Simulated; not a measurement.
**Nb2O5: one candidate structure**

Aim: relax Nb2O5 from this start, structure listed in a database for this formula (P2_1/m, No. 11), and see where it ends.

Computed with an electronic-structure code (DFT r2SCAN, scalar-relativistic, plane waves, PAW, unless a step's input says otherwise).

## (1) Starting point

The structure is monoclinic, space group P2_1/m (No. 11). Conventional cell: a = 6.803 Å, b = 3.857 Å, c = 7.826 Å, α = 90.00°, β = 90.12°, γ = 90.00°. Nb (site symmetry m) is surrounded by 5 O at 1.82 to 2.24 Å. Around Nb (site symmetry m) lie 5 O at 1.73 to 2.10 Å. O (site symmetry m) is surrounded by 2 Nb at 2.02 Å. O (site symmetry m) is surrounded by 2 Nb at 1.82 to 2.10 Å. Around O (site symmetry m) lie 3 Nb at 2.05 to 2.24 Å. O (site symmetry m) has 2 Nb at 1.87 to 2.03 Å as nearest neighbours. Around O (site symmetry m) lie 1 Nb at 1.73 Å.

Coordinates:

```
CELL_PARAMETERS angstrom
6.80291 0.00000 0.00000
0.00000 3.85710 0.00000
-0.01640 0.00000 7.82636
ATOMIC_POSITIONS crystal
Nb 0.19484 0.25000 0.09391
Nb 0.73191 0.25000 0.27671
Nb 0.26809 0.75000 0.72329
Nb 0.80516 0.75000 0.90609
O 0.14404 0.75000 0.03115
O 0.44625 0.25000 0.17436
O 0.74442 0.75000 0.18719
O 0.03054 0.25000 0.28450
O 0.68203 0.25000 0.49356
O 0.31796 0.75000 0.50644
O 0.96946 0.75000 0.71550
O 0.25558 0.25000 0.81281
O 0.55375 0.75000 0.82564
O 0.85596 0.25000 0.96884
```

## (2) Probe: one point at the start

Input file input.yaml:

```yaml
crystal:
  lattice:
    - [6.8029065949, 0.0, 0.0]
    - [0.0, 3.857101, 0.0]
    - [-0.0164030145, 0.0, 7.8263628246]
  atoms:
    - { symbol: Nb, position: [0.194843, 0.25, 0.093911] }
    - { symbol: Nb, position: [0.731909, 0.25, 0.276709] }
    - { symbol: Nb, position: [0.268091, 0.75, 0.723291] }
    - { symbol: Nb, position: [0.805157, 0.75, 0.906089] }
    - { symbol: O, position: [0.144038, 0.75, 0.031155] }
    - { symbol: O, position: [0.446247, 0.25, 0.174358] }
    - { symbol: O, position: [0.74442, 0.75, 0.187187] }
    - { symbol: O, position: [0.030542, 0.25, 0.284496] }
    - { symbol: O, position: [0.682035, 0.25, 0.493559] }
    - { symbol: O, position: [0.317965, 0.75, 0.506441] }
    - { symbol: O, position: [0.969458, 0.75, 0.715504] }
    - { symbol: O, position: [0.25558, 0.25, 0.812813] }
    - { symbol: O, position: [0.553753, 0.75, 0.825642] }
    - { symbol: O, position: [0.855962, 0.25, 0.968845] }
basis:
  ecutwfc: 500
kpoints:
  mp_grid: { grid: [4, 6, 4] }
hamiltonian:
  xc: r2scan
scf:
  occupations: { method: gaussian, width: 0.1 }
  lower_state_search: "off"
output:
  forces: true
  stress: true
  eigenvalues: true
```

Run with:

```bash
$ dft run input.yaml --threads 1 --pin off --max-ram 3072MiB --backend cpu --events-out ev --progress --plain --runs-dir out
```

Output (excerpt; [...] marks lines left out):

```text
[...]
SCF converged after 10 iterations
Free energy (F): -23953.536737 eV
[...]
E sigma→0 (E₀):  -23953.536737 eV
Fermi energy:    6.382801 eV
[...]
--- Forces (eV/Å), atoms counted from 1 ---
  atom   1  Nb     0.19708790    -0.00000000     0.62491424
  atom   2  Nb    -0.17615969    -0.00000000     1.37923341
  atom   3  Nb     0.17615969     0.00000000    -1.37923341
  atom   4  Nb    -0.19708790     0.00000000    -0.62491424
  atom   5  O      0.07650583    -0.00000000    -0.01011039
  atom   6  O     -0.56939225     0.00000000    -0.30192221
  atom   7  O      0.00419933     0.00000000    -0.15788944
  atom   8  O      0.08164493     0.00000000    -0.89975878
[...]
--- Stress (GPa, compression-positive) ---
       -8.813802      -0.000000       1.081924
       -0.000000      -6.998818       0.000000
        1.081923       0.000000     -11.048681
  P = ⅓ Tr σ = -8.9538 GPa (-89.538 kbar)
--- Band table (eV; the first three rows and the last of 40) ---
[...]
```

Wall time 93 s (1 thread of AMD EPYC 7R43 (Zen 3), shared host); peak memory 1.1 GiB.

Read-out: pressure -9.0 GPa, largest force 1.78 eV/Å, gap on this mesh 3.05 eV. Stress or forces are large, so a loose relaxation on a coarse mesh comes first.

## (3) Rough relaxation on the coarse mesh

Edit input.yaml of step 2 so:

```diff
@@ -23,3 +23,3 @@
 kpoints:
-  mp_grid: { grid: [4, 6, 4] }
+  mp_grid: { grid: [4, 4, 2] }
 hamiltonian:
@@ -33 +33,6 @@
   eigenvalues: true
+relax:
+  adjacent_minimum: "off"
+  f_tol: 0.04
+  max_steps: 70
+  cell: { stress_tol: 0.4 }
```

Run with:

```bash
$ dft run input.yaml --threads 1 --pin off --max-ram 3072MiB --backend cpu --events-out ev --progress --plain --runs-dir out
```

Output:

```text
Warning: RAYON_NUM_THREADS=1 ignored (pool sized by the plan → 1); use --threads N
Engine: dft, x86_64-unknown-linux-gnu
Pseudopotentials: kind: paw
Pseudopotential: Nb, paw, valence charge 13, recommended cutoff 500 eV (meta_gga), Nb.paw
Pseudopotential: O, paw, valence charge 6, recommended cutoff 500 eV (meta_gga), O.paw
Functional definition: r2SCAN
  parameter k0 = 0.174
  parameter k1 = 0.065
  parameter a1 = 4.9479
  exchange = r2scan_x(k0 = k0, k1 = k1, a1 = a1)
  correlation = r2scan_c
Crystal: 14 atoms, lattice volume = 205.360 Å³
Basis set: ecut = 500 eV, 5195 PW (Γ), exchange–correlation on 200×120×240 points (64 copies of the dense FFT grid, shifted against one another)
Bands: 70, of which v1, the nominal top of the filled ones, is band 56 counted from 1 (55 counted from 0)
Symmetry: 4 space group operations
Space group: P21/m (ITA 11), of the structure as read, at distance tolerance 5.9e-5 Å
k-points: 18 of 32
Non-local potential: Nb, projectors of the file, l = 0: 3, l = 1: 2, l = 2: 2, l = 3: 1
Non-local potential: O, projectors of the file, l = 0: 2, l = 1: 2, l = 2: 1
PAW form: soft (Blöchl's): semilocal exchange-correlation on the pseudo side does not see the compensation charge
PAW frozen core: Nb, regenerated for the run's functional (the file was generated under x = pbe(κ = 0.804, μ = 0.2195149727645171), c = pbe(β = 0.06672455060314922))
PAW frozen core: O, regenerated for the run's functional (the file was generated under x = pbe(κ = 0.804, μ = 0.2195149727645171), c = pbe(β = 0.06672455060314922))
PAW one-centre angular grid: Nb, 590 points (default); XC on 160 Gauss nodes
PAW one-centre angular grid: O, 302 points (default); XC on 160 Gauss nodes
Initial density: superposition of atomic densities (neutral atoms: chi_scale 0, normalization atom), corrected by the library's trained network
Initial wavefunctions: pseudopotential atomic-orbital guess
Functional: x = r2scan, c = r2scan; τ floored in thin density (d = 2e-4 eV/Å³)
SCF iter   1: F=-23952.993489 eV  HF=-23953.562497 eV  |F-HF|=5.69e-1  |Δ(HF+E_count)|=         —  Δρ=1.61e-2  dr2=8.21e-1  dr2_τ=9.64e-1  ethr=1.77e-3  ⟨swp⟩=6.0  Hψ=4761  notcnv=0
preconditioner: auto → Resta (q_TF=auto, 2.466 Å⁻¹)  ε∞=5.1  [insulator: Δε(μ)=3.418 eV  Ē_g=11.428 eV  σ=0.100 eV  W_gap=1.00  n_scr=56 (ndim 8)  ℏωp=23.2 eV  f_vac=0.159  D(μ)=0.00/eV (n_scr^D=0)  ε∞_Penn≈5.1]
SCF iter   2: F=-23953.479513 eV  HF=-23953.547191 eV  |F-HF|=6.77e-2  |Δ(HF+E_count)|=   1.53e-2  Δρ=9.81e-3  dr2=9.89e-2  dr2_τ=5.94e-2  ethr=7.33e-4  ⟨swp⟩=2.4  Hψ=2174  notcnv=0  defer=144
SCF iter   3: F=-23953.524944 eV  HF=-23953.534967 eV  |F-HF|=1.00e-2  |Δ(HF+E_count)|=   1.22e-2  Δρ=3.58e-3  dr2=2.08e-2  dr2_τ=1.63e-3  ethr=8.83e-5  ⟨swp⟩=2.0  Hψ=1815  notcnv=0  defer=144
SCF iter   4: F=-23953.530059 eV  HF=-23953.533727 eV  |F-HF|=3.67e-3  |Δ(HF+E_count)|=   1.24e-3  Δρ=1.78e-3  dr2=5.83e-3  dr2_τ=8.56e-4  ethr=1.86e-5  ⟨swp⟩=2.1  Hψ=1688  notcnv=0  defer=144
SCF iter   5: F=-23953.533273 eV  HF=-23953.533161 eV  |F-HF|=1.12e-4  |Δ(HF+E_count)|=   5.67e-4  Δρ=4.42e-4  dr2=3.56e-4  dr2_τ=3.97e-5  ethr=5.21e-6  ⟨swp⟩=2.0  Hψ=1762  notcnv=0  defer=144
SCF iter   6: F=-23953.533235 eV  HF=-23953.533334 eV  |F-HF|=9.98e-5  |Δ(HF+E_count)|=   1.74e-4  Δρ=2.54e-4  dr2=1.68e-4  dr2_τ=2.12e-5  ethr=3.18e-7  ⟨swp⟩=2.0  Hψ=1904  notcnv=0  defer=144
SCF iter   7: F=-23953.533324 eV  HF=-23953.533328 eV  |F-HF|=3.45e-6  |Δ(HF+E_count)|=   6.88e-6  Δρ=7.10e-5  dr2=2.04e-5  dr2_τ=1.54e-6  ethr=1.50e-7  ⟨swp⟩=2.0  Hψ=1704  notcnv=0  defer=144
SCF iter   8: F=-23953.532936 eV  HF=-23953.532937 eV  |F-HF|=1.70e-6  |Δ(HF+E_count)|=   3.90e-4  Δρ=4.11e-5  dr2=4.16e-6  dr2_τ=5.47e-7  ethr=1.82e-8  ⟨swp⟩=2.0  Hψ=1795  notcnv=0  defer=144
SCF iter   9: F=-23953.532937 eV  HF=-23953.532938 eV  |F-HF|=1.41e-7  |Δ(HF+E_count)|=   3.08e-7  Δρ=1.28e-5  dr2=4.43e-7  dr2_τ=2.55e-8  ethr=3.71e-9  ⟨swp⟩=2.2  Hψ=1621  notcnv=0  defer=144
SCF iter  10: F=-23953.532938 eV  HF=-23953.532938 eV  |F-HF|=5.61e-8  |Δ(HF+E_count)|=   7.26e-8  Δρ=6.44e-6  dr2=8.83e-8  dr2_τ=9.39e-9  ethr=8.93e-11  ⟨swp⟩=10.6  Hψ=5233  notcnv=0
SCF 1 converged in 10 iterations: F = -23953.532938 eV  dr2 = 8.83e-8
relax step   1: F+E_penalty+E_count = -23953.53293760 eV  Δ(F+E_penalty+E_count) = +0.000e0 eV  max|allowed force component| = 1.748e0 eV/Å  Δτ_max = 0.0000 Å  P = -8.947 GPa  Ω = 205.360 Å³  (10 SCF iters, dr2 threshold 1.00e-7 eV, accepted)
[... from here on, the SCF cycles and remarks between the steps are left out ...]
relax step   2: F+E_penalty+E_count = -23953.89084950 eV  Δ(F+E_penalty+E_count) = -3.579e-1 eV  max|allowed force component| = 2.298e-1 eV/Å  Δτ_max = 0.1362 Å  P = +1.264 GPa  Ω = 188.053 Å³  energy of the carried Pulay correction = +9.401e-3 eV  (9 SCF iters, dr2 threshold 1.40e-6 eV, accepted)
relax step   3: F+E_penalty+E_count = -23953.92767282 eV  Δ(F+E_penalty+E_count) = -3.682e-2 eV  max|allowed force component| = 4.543e-1 eV/Å  Δτ_max = 0.1399 Å  P = +1.314 GPa  Ω = 182.104 Å³  energy of the carried Pulay correction = +1.283e-2 eV  (8 SCF iters, dr2 threshold 1.40e-6 eV, accepted)
relax step   4: F+E_penalty+E_count = -23953.94193561 eV  Δ(F+E_penalty+E_count) = -1.426e-2 eV  max|allowed force component| = 1.387e-1 eV/Å  Δτ_max = 0.0377 Å  P = -0.495 GPa  Ω = 183.256 Å³  energy of the carried Pulay correction = +1.215e-2 eV  (7 SCF iters, dr2 threshold 1.40e-6 eV, accepted)
relax step   5: F+E_penalty+E_count = -23953.94695234 eV  Δ(F+E_penalty+E_count) = -5.017e-3 eV  max|allowed force component| = 7.146e-2 eV/Å  Δτ_max = 0.0333 Å  P = -0.051 GPa  Ω = 181.327 Å³  energy of the carried Pulay correction = +1.328e-2 eV  (7 SCF iters, dr2 threshold 1.20e-6 eV, accepted)
relax step   6: F+E_penalty+E_count = -23953.94730829 eV  Δ(F+E_penalty+E_count) = -3.559e-4 eV  max|allowed force component| = 6.860e-2 eV/Å  Δτ_max = 0.0117 Å  P = +0.023 GPa  Ω = 180.908 Å³  energy of the carried Pulay correction = +1.353e-2 eV  (7 SCF iters, dr2 threshold 3.19e-7 eV, accepted)
relax step   7: F+E_penalty+E_count = -23953.94774976 eV  Δ(F+E_penalty+E_count) = -4.415e-4 eV  max|allowed force component| = 1.488e-2 eV/Å  Δτ_max = 0.0050 Å  P = +0.009 GPa  Ω = 180.884 Å³  energy of the carried Pulay correction = +1.354e-2 eV  (6 SCF iters, dr2 threshold 2.94e-7 eV, accepted)
relax step   8: F+E_penalty+E_count = -23953.93109581 eV  Δ(F+E_penalty+E_count) = +1.665e-2 eV  max|allowed force component| = 1.179e-2 eV/Å  Δτ_max = 0.0000 Å  P = +0.053 GPa  Ω = 180.884 Å³  stress off target by 8.45e-2 GPa  SCF on the basis re-selected at this cell (its energy is not comparable with the rows above)  (6 SCF iters)
basis re-selected at this cell: Δ(F+E_penalty+E_count) = +1.665e-2 eV, ΔP = +0.044 GPa vs the last step (what re-selecting the basis moved, of the pressure what is left beyond the Pulay correction that the steps carried, after the strain that the cell walked since its last selection, with what the two solves' SCF thresholds leave and, on support functions, any second-order correction that the steps lacked; it is no measure of the basis error at this ecutwfc). The dense FFT grid was sized anew with the basis: this SCF ran on 50×30×54 points, the steps before it on 50×30×60, so part of this shift can come from that change (see relax.cell in the input reference). This SCF's stress stands 8.45e-2 GPa from its target on what of the cell is left free (relax.cell.stress_tol is 4.00e-1 GPa) and its largest allowed force component is 1.18e-2 eV/Å (relax.f_tol is 4.00e-2 eV/Å): within both
SCF converged after 6 iterations
Free energy (F): -23953.931096 eV
Harris-Foulkes:  -23953.931096 eV  (|F-HF|=1.25e-9)
Internal energy: -23953.931096 eV  (E = F + TS)
E sigma→0 (E₀):  -23953.931096 eV
Fermi energy:    8.200199 eV
--- Per-component energies (eV) ---
  E_band       = -938.027310
  E_kinetic    = 3330.533402
  E_local      = -8441.419450  (includes V_loc(G=0)·N_el)
  E_nonlocal   = 933.069267
  E_hartree    = 2953.397443
  E_xc         = -1411.526473
  E_vxc        = -2002.042428  (∫ρ·V_xc dr)
  E_paw        = -13953.847599  (= ΣΔE_a)
  E_vpaw       = -792.938156  (= ΣTr[D̂ρ^β])
  E_aug_tail   = 0.010339  (compensation charges beyond the density's cutoff)
  E_vtau       = 127.963075  (kinetic-family band-sum trace: ∫τ·v_τ [+ j·A + Jᵃ·Aᵃ] dr)
  E_ewald      = -7363.058892
  E_core_change = -1.089132  (= ΣΔE_core)
  E_smearing   = -0.000000  (= −TS)
  E_closure    = -0.000000  (closes the sum)
  Σ components = -23953.931096   (vs F -23953.931096, Δ=0.00e0)
--- Forces (eV/Å), atoms counted from 1 ---
  atom   1  Nb    -0.01148187     0.00000000     0.00650048
  atom   2  Nb     0.00272397    -0.00000000     0.01179314
  atom   3  Nb    -0.00272397     0.00000000    -0.01179314
  atom   4  Nb     0.01148187    -0.00000000    -0.00650048
  atom   5  O     -0.00322195     0.00000000    -0.00186868
  atom   6  O      0.00383695     0.00000000    -0.00125172
  atom   7  O      0.00262386     0.00000000    -0.00664940
  atom   8  O      0.00499449     0.00000000    -0.00654440
  atom   9  O      0.00140642     0.00000000    -0.00229237
  atom  10  O     -0.00140642     0.00000000     0.00229237
  atom  11  O     -0.00499449     0.00000000     0.00654440
  atom  12  O     -0.00262386     0.00000000     0.00664940
  atom  13  O     -0.00383695     0.00000000     0.00125172
  atom  14  O      0.00322195     0.00000000     0.00186868
  max |Σ_I F_I| component: 4.55e-18 eV/Å
--- Stress (GPa, compression-positive) ---
        0.079343       0.000000       0.019812
        0.000000       0.070614      -0.000000
        0.019811      -0.000000       0.008357
  P = ⅓ Tr σ = 0.0528 GPa (0.528 kbar)
--- Band table (eV; the first three rows and the last of 18) ---
  k-point 0: bands = ["-49.5182", "-49.5092", "-48.9581", "-48.9580", "-25.2614", "-25.1801", "-25.0166", "-25.0006", "-24.8611", "-24.8280", "-24.8112", "-24.7642", "-24.3483", "-24.3449", "-24.2724", "-24.2720", "-11.9638", "-11.4834", "-11.1095", "-11.0909", "-10.6486", "-10.5884", "-10.0487", "-9.9830", "-9.1875", "-9.0175", "1.4759", "2.0190", "2.0376", "2.0977", "2.4590", "2.5579", "3.2296", "3.3825", "3.5799", "3.7802", "3.9197", "4.0253", "4.2247", "4.2795", "4.5683", "4.5759", "4.7234", "4.9487", "5.0230", "5.0388", "5.3975", "5.4473", "5.6943", "5.7687", "5.9479", "6.0094", "6.3415", "6.3577", "6.3859", "6.4176", "9.7950", "9.8080", "11.6657", "11.6993", "11.7660", "12.1339", "12.5819", "12.6644", "12.6738", "12.7571", "13.4504", "13.6804", "13.9956", "14.1136"]
[... 3 lines left out ...]
--- Relaxed structure (7 steps of the walk, 7 accepted, 1 SCFs on fresh bases) ---
  F+E_penalty+E_count = -23953.93109581 eV   max|allowed force component| = 1.179e-2 eV/Å   (the final SCF, on the basis selected at the relaxed cell)
  cell:  # Å, volume = 180.8837 Å³
    - [6.675211035484852, -3.667258063771676e-18, 0.033031724098947134]
    - [-2.079256057349957e-18, 3.80276142811849, 4.4352832278428537e-17]
    - [0.021906029729490406, 9.000424509932977e-17, 7.125935941992529]
  atoms:
    - { symbol: Nb, position: [0.1966884824838988, 0.25, 0.10069297639144538] }
    - { symbol: Nb, position: [0.730235491424207, 0.25, 0.299214246980029] }
    - { symbol: Nb, position: [0.2697645085757934, 0.75, 0.7007857530199714] }
    - { symbol: Nb, position: [0.803311517516101, 0.75, 0.8993070236085547] }
    - { symbol: O, position: [0.14321213781846412, 0.75, 0.03139308444880386] }
    - { symbol: O, position: [0.4524551218913252, 0.25, 0.17521804935050672] }
    - { symbol: O, position: [0.7449047173455724, 0.75, 0.20205332634422832] }
    - { symbol: O, position: [0.029322287282677533, 0.25, 0.3079228520430833] }
    - { symbol: O, position: [0.6723699513503842, 0.25, 0.5326266578616008] }
    - { symbol: O, position: [0.3276300486496156, 0.75, 0.46737334213839954] }
    - { symbol: O, position: [0.9706777127173224, 0.75, 0.6920771479569169] }
    - { symbol: O, position: [0.2550952826544276, 0.25000000000000006, 0.7979466736557717] }
    - { symbol: O, position: [0.5475448781086748, 0.75, 0.8247819506494932] }
    - { symbol: O, position: [0.8567878621815358, 0.25000000000000006, 0.9686069155511963] }
```

Run time: 6.5 min. Hardware: 1 thread of AMD EPYC 7R43 (Zen 3), shared host; peak memory 1 GiB.

The steps of the relaxation:

```csv
step,E - E(step 1) (eV/cell),largest force component (eV/Å),pressure (GPa),volume (Å³)
1,0.0000,1.7479,-8.95,205.36
2,-0.3579,0.2298,1.26,188.05
3,-0.3947,0.4543,1.31,182.10
4,-0.4090,0.1387,-0.50,183.26
5,-0.4140,0.0715,-0.05,181.33
6,-0.4144,0.0686,0.02,180.91
7,-0.4148,0.0149,0.01,180.88
8,-0.3982,0.0118,0.05,180.88
```

Step 1 is the start. Step 8 repeats the geometry before it on a plane-wave basis chosen anew for that cell, so its energy need not be comparable with the rows above.

|  | before | after | change |
| --- | --- | --- | --- |
| a (Å) | 6.803 | 6.675 | -1.9 % |
| b (Å) | 3.857 | 3.803 | -1.4 % |
| c (Å) | 7.826 | 7.126 | -8.9 % |
| β (°) | 90.12 | 89.54 | -0.6 % |
| volume (Å³/atom) | 14.67 | 12.92 | -11.9 % |
| shortest distance (Å) | 1.731 | 1.705 | -1.6 % |
| space group (0.01 Å) | P2_1/m | P2_1/m | same |

Forces and stress were held to the start's 4 operations: a distortion of lower symmetry was not tested.

[end of part 1 of 4]
